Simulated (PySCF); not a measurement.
**Diboron tetrachloride (B2Cl4): electronic excitations at several levels of theory**

How much do the electronic excitations of Diboron tetrachloride (B2Cl4) (`ClB(Cl)B(Cl)Cl`) depend on the level of theory, and what does each level cost?

Programs: PySCF 2.14.0, with density-fitted response routines of our own. Each step states its level of theory. These are calculated values for one molecule in the gas phase, unless marked as measured. Atoms count from 0, in the outputs and in this text.

**Measured values to compare with.**

NIST CCCBDB Release 22 (SRD 101), experimental dipoles reports, for the gas: dipole moment 0 D.

How close the calculation comes is told below.

## (1) The molecule as given

6 atoms, charge 0, multiplicity 1; geometry from: GFN2-xTB.

Bonds of the start (Å): Cl0–B1 1.72, B1–Cl2 1.72, B1–B3 1.70, B3–Cl4 1.72, B3–Cl5 1.72.

## (2) Geometry optimisation at PBE0-D3(BJ)/def2-SVP

Job settings and geometry (Å):

```
{"job": {"xc": "PBE0", "basis": "def2-SVP", "d3": "d3bj", "grid": 1, "kind": "geom"}, "charge": 0, "multiplicity": 1}
Cl    -1.707920    -1.405240     0.597500
B     -0.844290    -0.080200    -0.075710
Cl    -1.769950     1.091730    -0.931770
B      0.845670     0.074540     0.076020
Cl     1.921730    -1.064870    -0.633790
Cl     1.561000     1.388030     0.924610
```

Started as:

```bash
OMP_NUM_THREADS=1 python probes_run.py task.json out
```

This one command runs all jobs of the session in turn.

Output:

```text
step   0  E = -1889.38250004  max force = 0.014187
step   1  E = -1889.38400804  max force = 0.007930
step   2  E = -1889.38475182  max force = 0.001826
step   3  E = -1889.38481096  max force = 0.000590
step   4  E = -1889.38485722  max force = 0.000652
step   5  E = -1889.38500025  max force = 0.001416
step   6  E = -1889.38510857  max force = 0.001970
step   7  E = -1889.38514249  max force = 0.001558
step   8  E = -1889.38518591  max force = 0.000886
step   9  E = -1889.38519294  max force = 0.000409
step  10  E = -1889.38519382  max force = 0.000188
optimisation converged
```

Wall time 33 s (1 thread of Arm Neoverse V2, shared host); peak memory 0.46 GiB.

Relaxation path:

| step | energy from step 0 (eV) | largest force component (eV/Å) |
| --- | --- | --- |
| 0 | 0.0000 | 0.7295 |
| 1 | -0.0410 | 0.4078 |
| 2 | -0.0613 | 0.0939 |
| 3 | -0.0629 | 0.0303 |
| 4 | -0.0641 | 0.0335 |
| 5 | -0.0680 | 0.0728 |
| 6 | -0.0710 | 0.1013 |
| 7 | -0.0719 | 0.0801 |
| 8 | -0.0731 | 0.0456 |
| 9 | -0.0733 | 0.0210 |
| 10 | -0.0733 | 0.0097 |

Distances of close pairs at the start and the end, largest changes first:

| bond | before (Å) | after (Å) | change (Å) |
| --- | --- | --- | --- |
| Cl0–B1 | 1.719 | 1.748 | +0.029 |
| B3–Cl5 | 1.720 | 1.747 | +0.027 |
| B3–Cl4 | 1.720 | 1.747 | +0.027 |
| B1–Cl2 | 1.721 | 1.747 | +0.025 |
| B1–B3 | 1.704 | 1.694 | -0.010 |

The end geometry stands in the next job.

| at the end point | value |
| --- | --- |
| point group (found at 0.08 Å tolerance) | D2d |
| rotational constants (GHz, main isotopes) | 1.589, 0.854, 0.850 |
| dipole moment (D) | 0.01 |

## (3) Ultraviolet spectrum: CAM-B3LYP/def2-SVPD

Job settings and geometry (Å):

```
{"job": {"kind": "uv", "xc": "CAM-B3LYP", "basis": "def2-SVPD", "ip": true}, "charge": 0, "multiplicity": 1}
Cl    -1.679115    -1.222593     0.963206
B     -0.839653    -0.081524    -0.060103
Cl    -1.753935     0.883319    -1.193537
B      0.842260     0.085187     0.046552
Cl     1.886624    -0.908684    -0.940294
Cl     1.550060     1.248284     1.141036
```

With the program's defaults for keys left out, this is: TDDFT CAM-B3LYP/def2-SVPD, vertical, gas phase, core orbitals frozen in the response.

Output:

```text
coarse grid: 8672 points
cycle   1  E = -1889.8276826550  dE =  7.876e-01  |g| = 4.374e-01  |ddm| = 3.222e+00
cycle   2  E = -1889.8077102986  dE =  1.997e-02  |g| = 5.531e-01  |ddm| = 1.394e+00
cycle   3  E = -1889.8927439816  dE = -8.503e-02  |g| = 2.043e-02  |ddm| = 7.699e-01
cycle   4  E = -1889.8930206620  dE = -2.767e-04  |g| = 7.549e-03  |ddm| = 7.402e-02
cycle   5  E = -1889.8930416579  dE = -2.100e-05  |g| = 1.647e-03  |ddm| = 2.102e-02
cycle   6  E = -1889.8930430073  dE = -1.349e-06  |g| = 1.789e-04  |ddm| = 4.260e-03
final grid: 69400 points
cycle   7  E = -1890.0860181578  dE = -1.044e-05  |g| = 1.954e-03  |ddm| = 3.047e-02
cycle   8  E = -1890.0860186208  dE = -4.630e-07  |g| = 1.408e-03  |ddm| = 4.760e-03
cycle   9  E = -1890.0860190609  dE = -4.401e-07  |g| = 2.808e-04  |ddm| = 2.256e-03
cycle  10  E = -1890.0860190851  dE = -2.424e-08  |g| = 7.212e-05  |ddm| = 5.104e-04
cycle  11  E = -1890.0860190870  dE = -1.912e-09  |g| = 1.204e-05  |ddm| = 1.465e-04
cycle  12  E = -1890.0860190871  dE = -5.275e-11  |g| = 4.169e-06  |ddm| = 2.883e-05
converged SCF energy = -1890.0860190871

Static polarisability (au): isotropic 80.990, principal 78.544 78.913 85.514

Singlet excitations
state   eV       nm        f      main configurations
  1   5.1803    239.3   0.00481   H->L 0.94
  2   5.2022    238.3   0.00479   H->L+1 0.94
  3   5.9121    209.7   0.00000   H-1->L 0.45, H-2->L+1 0.34, H-1->L+1 0.15
  4   5.9215    209.4   0.00001   H-2->L 0.47, H-1->L+1 0.35, H-2->L+1 0.13
  5   6.8604    180.7   0.10122   H-3->L 0.57, H-4->L+1 0.24, H-5->L 0.12
  6   6.8685    180.5   0.00613   H-2->L+1 0.39, H-1->L 0.38
  7   6.8726    180.4   0.10478   H-3->L+1 0.55, H-4->L 0.28, H-5->L+1 0.12
  8   7.0177    176.7   0.08357   H-1->L+1 0.40, H-2->L 0.39, H-2->L+1 0.10
  9   7.3157    169.5   0.00008   H-4->L 0.61, H-3->L+1 0.34
 10   7.3238    169.3   0.00016   H-4->L+1 0.64, H-3->L 0.31

Triplet excitations (Tamm-Dancoff, eV): 4.5857 4.6120 5.7427 5.7499
Vertical ionisation energy (delta-SCF) = 10.8398 eV
Vertical electron affinity (delta-SCF) = 0.4271 eV
```

Wall time 61 s (1 thread of Arm Neoverse V2, shared host); peak memory 0.74 GiB.

Frontier orbitals and where they lie:

| orbital | eV | atoms |
| --- | --- | --- |
| HOMO−3 | -11.19 | Cl0 24 %, Cl2 23 %, Cl4 23 % |
| HOMO−2 | -10.91 | Cl4 41 %, Cl5 41 %, Cl2 6 % |
| HOMO−1 | -10.91 | Cl0 41 %, Cl2 41 %, Cl4 6 % |
| HOMO | -10.02 | B1 17 %, B3 17 %, Cl4 16 % |
| LUMO | -1.02 | B3 28 %, B1 26 %, Cl4 12 % |
| LUMO+1 | -0.99 | B1 28 %, B3 26 %, Cl2 12 % |
| LUMO+2 | 0.54 | B3 28 %, B1 28 %, Cl5 11 % |

With each of the 10 states as a Gaussian band of 0.4 eV half-width at 1/e, the curve within the window shown has maxima at 239 nm (ε 390), 180 nm (ε 12,000) L/(mol cm). Beyond the last state computed it falls off for lack of states. The curve at chosen wavelengths:

nm, ε (L/mol/cm) and a bar:
```
      163        585 #
      167       2210 ######
      172       6470 #################
      176      10161 ##########################
      180      11636 ##############################
      185       9355 ########################
      189       5993 ###############
      193       3112 ########
      198       1061 ###
      202        376 #
      206        121 
      211         42 
      215         51 
      219         94 
      223        160 
      228        259 #
      232        330 #
      236        377 #
      241        385 #
      245        353 #
      249        299 #
      254        219 
      258        159 
      262        108 
      267         62 
      271         38
```

Ground-state properties from the same run:

| property | computed | measured |
| --- | --- | --- |
| dipole moment (D) | 0.01 | 0.00 |
| polarisability (Å³) | 12.00 | – |
| HOMO–LUMO gap (eV) | 9.00 | – |
| −ε(HOMO) (eV) | 10.02 | – |

Measured: gas; NIST CCCBDB Release 22 (SRD 101), experimental dipoles.

## (4) Excited states and response: wB97X-D/def2-SVPD

Same as in step 3 but for these lines:

```diff
@@ -1,2 +1,2 @@
-{"job": {"kind": "uv", "xc": "CAM-B3LYP", "basis": "def2-SVPD", "ip": true}, "charge": 0, "multiplicity": 1}
+{"job": {"kind": "uv", "xc": "wB97X-D", "basis": "def2-SVPD", "ip": true}, "charge": 0, "multiplicity": 1}
 Cl    -1.679115    -1.222593     0.963206
```

Level: TDDFT wB97X-D/def2-SVPD, vertical, gas phase, core orbitals frozen in the response.

Output:

```text
coarse grid: 8672 points
cycle   1  E = -1889.7559760192  dE =  8.210e-01  |g| = 4.794e-01  |ddm| = 3.201e+00
cycle   2  E = -1889.7537351965  dE =  2.241e-03  |g| = 5.465e-01  |ddm| = 1.479e+00
cycle   3  E = -1889.8361123289  dE = -8.238e-02  |g| = 2.418e-02  |ddm| = 7.925e-01
cycle   4  E = -1889.8365627701  dE = -4.504e-04  |g| = 6.427e-03  |ddm| = 1.014e-01
cycle   5  E = -1889.8365858698  dE = -2.310e-05  |g| = 1.954e-03  |ddm| = 2.948e-02
cycle   6  E = -1889.8365879393  dE = -2.070e-06  |g| = 3.247e-04  |ddm| = 5.794e-03
final grid: 69400 points
cycle   7  E = -1890.0473439996  dE = -6.518e-05  |g| = 5.129e-03  |ddm| = 8.944e-02
cycle   8  E = -1890.0473466391  dE = -2.640e-06  |g| = 3.824e-03  |ddm| = 1.564e-02
cycle   9  E = -1890.0473504414  dE = -3.802e-06  |g| = 7.793e-04  |ddm| = 6.262e-03
cycle  10  E = -1890.0473506311  dE = -1.897e-07  |g| = 1.807e-04  |ddm| = 1.601e-03
cycle  11  E = -1890.0473506438  dE = -1.266e-08  |g| = 2.404e-05  |ddm| = 4.442e-04
cycle  12  E = -1890.0473506445  dE = -7.258e-10  |g| = 7.118e-06  |ddm| = 1.902e-04
converged SCF energy = -1890.0473506445

Static polarisability (au): isotropic 80.394, principal 77.927 78.291 84.963

Singlet excitations
state   eV       nm        f      main configurations
  1   5.1992    238.5   0.00512   H->L 0.94
  2   5.2211    237.5   0.00512   H->L+1 0.94
  3   5.9306    209.1   0.00000   H-1->L 0.46, H-2->L+1 0.32, H-1->L+1 0.17
  4   5.9417    208.7   0.00001   H-2->L 0.47, H-1->L+1 0.33, H-2->L+1 0.15
  5   6.8535    180.9   0.00020   H-2->L+1 0.40, H-1->L 0.39, H-1->L+1 0.09
  6   6.8909    179.9   0.10290   H-3->L 0.59, H-4->L+1 0.24, H-5->L 0.13
  7   6.9030    179.6   0.10448   H-3->L+1 0.55, H-4->L 0.28, H-5->L+1 0.13
  8   7.0016    177.1   0.08064   H-1->L+1 0.39, H-2->L 0.39, H-2->L+1 0.11
  9   7.3196    169.4   0.00010   H-4->L 0.61, H-3->L+1 0.34
 10   7.3278    169.2   0.00020   H-4->L+1 0.64, H-3->L 0.31

Triplet excitations (Tamm-Dancoff, eV): 4.6245 4.6508 5.7772 5.7846
Vertical ionisation energy (delta-SCF) = 10.8004 eV
Vertical electron affinity (delta-SCF) = 0.3825 eV
```

Run time: 54 s. Hardware: 1 thread of Arm Neoverse V2, shared host; peak memory 0.75 GiB.

Key values: HOMO -10.53 eV, LUMO -0.36 eV; lowest singlet 5.20 eV.

## (5) Excited states and response: LC-wPBE/def2-SVPD

Same as in step 4 but for these lines:

```diff
@@ -1,2 +1,2 @@
-{"job": {"kind": "uv", "xc": "wB97X-D", "basis": "def2-SVPD", "ip": true}, "charge": 0, "multiplicity": 1}
+{"job": {"kind": "uv", "xc": "LC-wPBE", "basis": "def2-SVPD", "ip": true}, "charge": 0, "multiplicity": 1}
 Cl    -1.679115    -1.222593     0.963206
```

Method: TDDFT LC-wPBE/def2-SVPD, vertical, gas phase, core orbitals frozen in the response.

Output:

```text
coarse grid: 8672 points
cycle   1  E = -1889.1372440138  dE =  9.029e-01  |g| = 5.409e-01  |ddm| = 3.183e+00
cycle   2  E = -1889.1661858170  dE = -2.894e-02  |g| = 5.190e-01  |ddm| = 1.487e+00
cycle   3  E = -1889.2405131365  dE = -7.433e-02  |g| = 3.253e-02  |ddm| = 7.727e-01
cycle   4  E = -1889.2413564728  dE = -8.433e-04  |g| = 7.548e-03  |ddm| = 1.370e-01
cycle   5  E = -1889.2413960558  dE = -3.958e-05  |g| = 2.157e-03  |ddm| = 3.194e-02
cycle   6  E = -1889.2413991093  dE = -3.054e-06  |g| = 4.612e-04  |ddm| = 7.792e-03
final grid: 69400 points
cycle   7  E = -1889.5138600800  dE = -1.965e-05  |g| = 2.311e-03  |ddm| = 2.710e-02
cycle   8  E = -1889.5138609252  dE = -8.451e-07  |g| = 1.926e-03  |ddm| = 6.334e-03
cycle   9  E = -1889.5138618566  dE = -9.314e-07  |g| = 1.904e-04  |ddm| = 2.914e-03
cycle  10  E = -1889.5138618896  dE = -3.299e-08  |g| = 8.194e-05  |ddm| = 6.011e-04
cycle  11  E = -1889.5138618968  dE = -7.210e-09  |g| = 2.037e-05  |ddm| = 2.410e-04
cycle  12  E = -1889.5138618972  dE = -3.861e-10  |g| = 5.432e-06  |ddm| = 6.665e-05
converged SCF energy = -1889.5138618972

Static polarisability (au): isotropic 78.513, principal 76.454 76.809 82.276

Singlet excitations
state   eV       nm        f      main configurations
  1   5.3314    232.6   0.00498   H->L 0.92
  2   5.3533    231.6   0.00497   H->L+1 0.92
  3   6.1655    201.1   0.00000   H-1->L 0.44, H-2->L+1 0.33, H-1->L+1 0.15
  4   6.1743    200.8   0.00000   H-2->L 0.46, H-1->L+1 0.34, H-2->L+1 0.13
  5   7.1304    173.9   0.13071   H-3->L 0.52, H-4->L+1 0.36
  6   7.1363    173.7   0.13001   H-3->L+1 0.50, H-4->L 0.38
  7   7.6119    162.9   0.00002   H-2->L+1 0.37, H-1->L 0.36
  8   7.8026    158.9   0.09765   H-1->L+1 0.39, H-2->L 0.38, H-2->L+1 0.10
  9   7.9535    155.9   0.04784   H-5->L 0.76, H-10->L+1 0.09
 10   7.9691    155.6   0.04450   H-5->L+1 0.75, H-10->L 0.10

Triplet excitations (Tamm-Dancoff, eV): 4.6274 4.6544 5.9795 5.9837
Vertical ionisation energy (delta-SCF) = 11.1503 eV
```

Run time: 73 s. Hardware: 1 thread of Arm Neoverse V2, shared host; peak memory 0.63 GiB.

Key values: HOMO -11.38 eV, LUMO 0.04 eV; lowest singlet 5.33 eV.

## (6) Excited states and response: PBE0/6-31G*

Same as in step 5 but for these lines:

```diff
@@ -1,2 +1,2 @@
-{"job": {"kind": "uv", "xc": "LC-wPBE", "basis": "def2-SVPD", "ip": true}, "charge": 0, "multiplicity": 1}
+{"job": {"kind": "uv", "xc": "PBE0", "basis": "6-31G*"}, "charge": 0, "multiplicity": 1}
 Cl    -1.679115    -1.222593     0.963206
```

With the program's defaults for keys left out, this is: TDDFT PBE0/6-31G*, vertical, gas phase, core orbitals frozen in the response.

Output:

```text
coarse grid: 8672 points
cycle   1  E = -1889.9269739856  dE =  7.444e-01  |g| = 3.303e-01  |ddm| = 2.867e+00
cycle   2  E = -1889.8904126340  dE =  3.656e-02  |g| = 4.987e-01  |ddm| = 1.028e+00
cycle   3  E = -1889.9614511773  dE = -7.104e-02  |g| = 3.712e-02  |ddm| = 6.522e-01
cycle   4  E = -1889.9618504465  dE = -3.993e-04  |g| = 9.658e-03  |ddm| = 7.585e-02
cycle   5  E = -1889.9618787796  dE = -2.833e-05  |g| = 8.421e-04  |ddm| = 1.832e-02
cycle   6  E = -1889.9618790084  dE = -2.288e-07  |g| = 1.905e-04  |ddm| = 1.901e-03
final grid: 69400 points
cycle   7  E = -1889.9068222116  dE = -1.031e-05  |g| = 2.484e-03  |ddm| = 1.393e-02
cycle   8  E = -1889.9068216983  dE =  5.133e-07  |g| = 2.958e-03  |ddm| = 8.289e-03
cycle   9  E = -1889.9068243029  dE = -2.605e-06  |g| = 5.308e-04  |ddm| = 4.717e-03
cycle  10  E = -1889.9068243826  dE = -7.978e-08  |g| = 7.278e-05  |ddm| = 8.003e-04
cycle  11  E = -1889.9068243841  dE = -1.513e-09  |g| = 1.437e-05  |ddm| = 9.510e-05
cycle  12  E = -1889.9068243842  dE = -6.457e-11  |g| = 8.504e-06  |ddm| = 3.738e-05
converged SCF energy = -1889.9068243842

Static polarisability (au): isotropic 62.306, principal 60.714 61.212 64.992

Singlet excitations
state   eV       nm        f      main configurations
  1   5.0097    247.5   0.00660   H->L 0.97
  2   5.0326    246.4   0.00656   H->L+1 0.97
  3   5.7509    215.6   0.00000   H-1->L 0.45, H-2->L+1 0.33, H-1->L+1 0.14
  4   5.7636    215.1   0.00002   H-2->L 0.47, H-1->L+1 0.36, H-2->L+1 0.12
  5   6.2243    199.2   0.00002   H-2->L+1 0.42, H-1->L 0.40, H-1->L+1 0.10
  6   6.3474    195.3   0.06173   H-1->L+1 0.39, H-2->L 0.38, H-2->L+1 0.12
  7   6.5960    188.0   0.02434   H-3->L 0.82, H-4->L+1 0.09, H-5->L 0.09
  8   6.6160    187.4   0.01793   H-3->L+1 0.79, H-4->L 0.14
  9   6.7509    183.7   0.04029   H-4->L 0.64, H-5->L+1 0.31
 10   6.7581    183.5   0.02948   H-4->L+1 0.66, H-5->L 0.32

Triplet excitations (Tamm-Dancoff, eV): 4.3549 4.3815 5.5707 5.5780
```

Wall time 5.5 s (1 thread of Arm Neoverse V2, shared host); peak memory 0.54 GiB.

This run: HOMO -8.55 eV, LUMO -2.04 eV; lowest singlet 5.01 eV.

## (7) TDDFT and polarisability: PBE0/def2-SVP

Same as in step 6 but for these lines:

```diff
@@ -1,2 +1,2 @@
-{"job": {"kind": "uv", "xc": "PBE0", "basis": "6-31G*"}, "charge": 0, "multiplicity": 1}
+{"job": {"kind": "uv", "xc": "PBE0", "basis": "def2-SVP"}, "charge": 0, "multiplicity": 1}
 Cl    -1.679115    -1.222593     0.963206
```

With the program's defaults for keys left out, this is: TDDFT PBE0/def2-SVP, vertical, gas phase, core orbitals frozen in the response.

Output:

```text
coarse grid: 8672 points
cycle   1  E = -1889.1592333761  dE =  6.496e-01  |g| = 3.222e-01  |ddm| = 2.786e+00
cycle   2  E = -1889.1237797429  dE =  3.545e-02  |g| = 4.875e-01  |ddm| = 8.662e-01
cycle   3  E = -1889.1904371266  dE = -6.666e-02  |g| = 3.293e-02  |ddm| = 5.349e-01
cycle   4  E = -1889.1907297687  dE = -2.926e-04  |g| = 8.877e-03  |ddm| = 4.485e-02
cycle   5  E = -1889.1907519547  dE = -2.219e-05  |g| = 5.282e-04  |ddm| = 1.137e-02
cycle   6  E = -1889.1907520593  dE = -1.046e-07  |g| = 1.260e-04  |ddm| = 1.117e-03
final grid: 69400 points
cycle   7  E = -1889.3772258451  dE = -1.425e-05  |g| = 2.199e-03  |ddm| = 1.311e-02
cycle   8  E = -1889.3772262787  dE = -4.336e-07  |g| = 1.854e-03  |ddm| = 5.431e-03
cycle   9  E = -1889.3772271857  dE = -9.070e-07  |g| = 6.467e-04  |ddm| = 2.592e-03
cycle  10  E = -1889.3772272994  dE = -1.136e-07  |g| = 7.345e-05  |ddm| = 7.788e-04
cycle  11  E = -1889.3772273009  dE = -1.498e-09  |g| = 2.238e-05  |ddm| = 1.119e-04
cycle  12  E = -1889.3772273010  dE = -1.355e-10  |g| = 8.067e-06  |ddm| = 4.980e-05
converged SCF energy = -1889.3772273010

Static polarisability (au): isotropic 58.471, principal 56.871 57.231 61.310

Singlet excitations
state   eV       nm        f      main configurations
  1   5.0681    244.6   0.00643   H->L 0.97
  2   5.0916    243.5   0.00639   H->L+1 0.97
  3   5.8549    211.8   0.00000   H-1->L 0.44, H-2->L+1 0.33, H-1->L+1 0.15
  4   5.8686    211.3   0.00002   H-2->L 0.46, H-1->L+1 0.35, H-2->L+1 0.12
  5   6.3379    195.6   0.00002   H-2->L+1 0.42, H-1->L 0.39, H-1->L+1 0.10
  6   6.4796    191.3   0.06883   H-1->L+1 0.39, H-2->L 0.37, H-2->L+1 0.12
  7   6.7219    184.4   0.01823   H-3->L 0.77, H-4->L+1 0.14
  8   6.7392    184.0   0.01225   H-3->L+1 0.73, H-4->L 0.22
  9   6.8808    180.2   0.03389   H-4->L 0.53, H-5->L+1 0.39
 10   6.8832    180.1   0.02467   H-4->L+1 0.57, H-5->L 0.40

Triplet excitations (Tamm-Dancoff, eV): 4.4007 4.4279 5.6607 5.6698
```

Wall time 5.4 s (1 thread of Arm Neoverse V2, shared host); peak memory 0.54 GiB.

Key values: HOMO -8.34 eV, LUMO -1.76 eV; lowest singlet 5.07 eV.

## (8) Excited states and response: PBE0/def2-TZVP

Same as in step 7 but for these lines:

```diff
@@ -1,2 +1,2 @@
-{"job": {"kind": "uv", "xc": "PBE0", "basis": "def2-SVP"}, "charge": 0, "multiplicity": 1}
+{"job": {"kind": "uv", "xc": "PBE0", "basis": "def2-TZVP"}, "charge": 0, "multiplicity": 1}
 Cl    -1.679115    -1.222593     0.963206
```

Level: TDDFT PBE0/def2-TZVP, vertical, gas phase, core orbitals frozen in the response.

Output:

```text
coarse grid: 8672 points
cycle   1  E = -1890.0314482997  dE =  7.157e-01  |g| = 2.996e-01  |ddm| = 2.435e+00
cycle   2  E = -1890.0071559726  dE =  2.429e-02  |g| = 4.370e-01  |ddm| = 6.212e-01
cycle   3  E = -1890.0563212077  dE = -4.917e-02  |g| = 5.338e-02  |ddm| = 3.248e-01
cycle   4  E = -1890.0569727898  dE = -6.516e-04  |g| = 2.066e-02  |ddm| = 6.861e-02
cycle   5  E = -1890.0570701798  dE = -9.739e-05  |g| = 1.316e-03  |ddm| = 1.776e-02
cycle   6  E = -1890.0570707241  dE = -5.443e-07  |g| = 2.932e-04  |ddm| = 2.365e-03
final grid: 69400 points
cycle   7  E = -1890.0558627762  dE = -2.892e-05  |g| = 4.294e-03  |ddm| = 2.287e-02
cycle   8  E = -1890.0558631583  dE = -3.821e-07  |g| = 3.143e-03  |ddm| = 6.225e-03
cycle   9  E = -1890.0558649674  dE = -1.809e-06  |g| = 1.380e-03  |ddm| = 3.439e-03
cycle  10  E = -1890.0558654520  dE = -4.847e-07  |g| = 1.514e-04  |ddm| = 9.943e-04
cycle  11  E = -1890.0558654576  dE = -5.512e-09  |g| = 2.890e-05  |ddm| = 1.586e-04
cycle  12  E = -1890.0558654577  dE = -1.901e-10  |g| = 1.195e-05  |ddm| = 4.218e-05
converged SCF energy = -1890.0558654577

Static polarisability (au): isotropic 74.716, principal 72.216 72.609 79.323

Singlet excitations
state   eV       nm        f      main configurations
  1   4.9536    250.3   0.00544   H->L 0.97
  2   4.9759    249.2   0.00543   H->L+1 0.97
  3   5.7164    216.9   0.00000   H-1->L 0.45, H-2->L+1 0.33, H-1->L+1 0.15
  4   5.7283    216.4   0.00002   H-2->L 0.47, H-1->L+1 0.35, H-2->L+1 0.12
  5   6.2106    199.6   0.00002   H-2->L+1 0.42, H-1->L 0.39, H-1->L+1 0.10
  6   6.3353    195.7   0.06396   H-1->L+1 0.39, H-2->L 0.38, H-2->L+1 0.12
  7   6.5746    188.6   0.03488   H-3->L 0.84, H-5->L 0.11
  8   6.5973    187.9   0.02986   H-3->L+1 0.83, H-5->L+1 0.09
  9   6.7138    184.7   0.03005   H-4->L 0.74, H-5->L+1 0.24
 10   6.7254    184.4   0.02147   H-4->L+1 0.74, H-5->L 0.25

Triplet excitations (Tamm-Dancoff, eV): 4.3136 4.3396 5.5201 5.5293
```

It took 17 s on 1 thread of Arm Neoverse V2, shared host; peak memory 0.87 GiB.

In short: HOMO -8.51 eV, LUMO -2.04 eV; lowest singlet 4.95 eV.

## (9) Run by run: electronic excitations

Excitations and ground-state properties, with basis size and wall time:

| run | lowest singlet (eV) | brightest (eV) | f | gap (eV) | α (Å³) | μ (D) | functions | time |
| --- | --- | --- | --- | --- | --- | --- | --- | --- |
| CAM-B3LYP/def2-SVPD | 5.18 | 6.87 | 0.105 | 9.00 | 12.00 | 0.01 | 148 | 61 s |
| wB97X-D/def2-SVPD | 5.20 | 6.90 | 0.104 | 10.17 | 11.91 | 0.01 | 148 | 54 s |
| LC-wPBE/def2-SVPD | 5.33 | 7.13 | 0.131 | 11.42 | 11.63 | 0.01 | 148 | 73 s |
| PBE0/6-31G* | 5.01 | 6.35 | 0.062 | 6.51 | 9.23 | 0.01 | 100 | 5.5 s |
| PBE0/def2-SVP | 5.07 | 6.48 | 0.069 | 6.58 | 8.66 | 0.01 | 100 | 5.4 s |
| PBE0/def2-TZVP | 4.95 | 6.34 | 0.064 | 6.47 | 11.07 | 0.01 | 210 | 17 s |

Measured dipole: 0.00 D (gas; NIST CCCBDB Release 22 (SRD 101), experimental dipoles).

## (10) Results

| quantity | value |
| --- | --- |
| point group | D2d |
| rotational constants (main isotopes) | 1.59, 0.85, 0.85 GHz |
| lowest singlet (CAM-B3LYP/def2-SVPD) | 5.18 eV (239 nm), f = 0.005 |
| brightest single state of those computed | state 7, 6.87 eV, f = 0.105 |
| lowest triplet | 4.59 eV |
| vertical ionisation energy (ΔSCF) | 10.84 eV |
| vertical electron affinity (ΔSCF) | 0.43 eV |
| range of the lowest singlet | 4.95 to 5.33 eV |

In words: Single values in the summary come from the first run of each kind that ended normally (CAM-B3LYP/def2-SVPD), which need not be the best level. Relaxing lowered the energy by 0.073 eV in 10 steps; the close pair that moved most is Cl0–B1, from 1.719 to 1.748 Å. The lowest singlet, at 5.18 eV, is HOMO→LUMO 0.94 and is weak; of the 10 states computed, the strongest absorption comes from states 5 to 7 together at 6.87 eV. The lowest triplet lies 0.59 eV below the lowest singlet (triplets in Tamm-Dancoff, singlets in full TDDFT). ΔSCF puts the ionisation energy at 10.84 eV, 0.82 eV above −ε(HOMO). The dipole moment, 0.01 D, compares with 0.00 D measured (one conformer here). The lowest singlet runs from 4.95 eV (PBE0/def2-TZVP) to 5.33 eV (LC-wPBE/def2-SVPD), while the orbital gap spans 6.47 to 11.42 eV. The lowest state need not be the same one in every run.
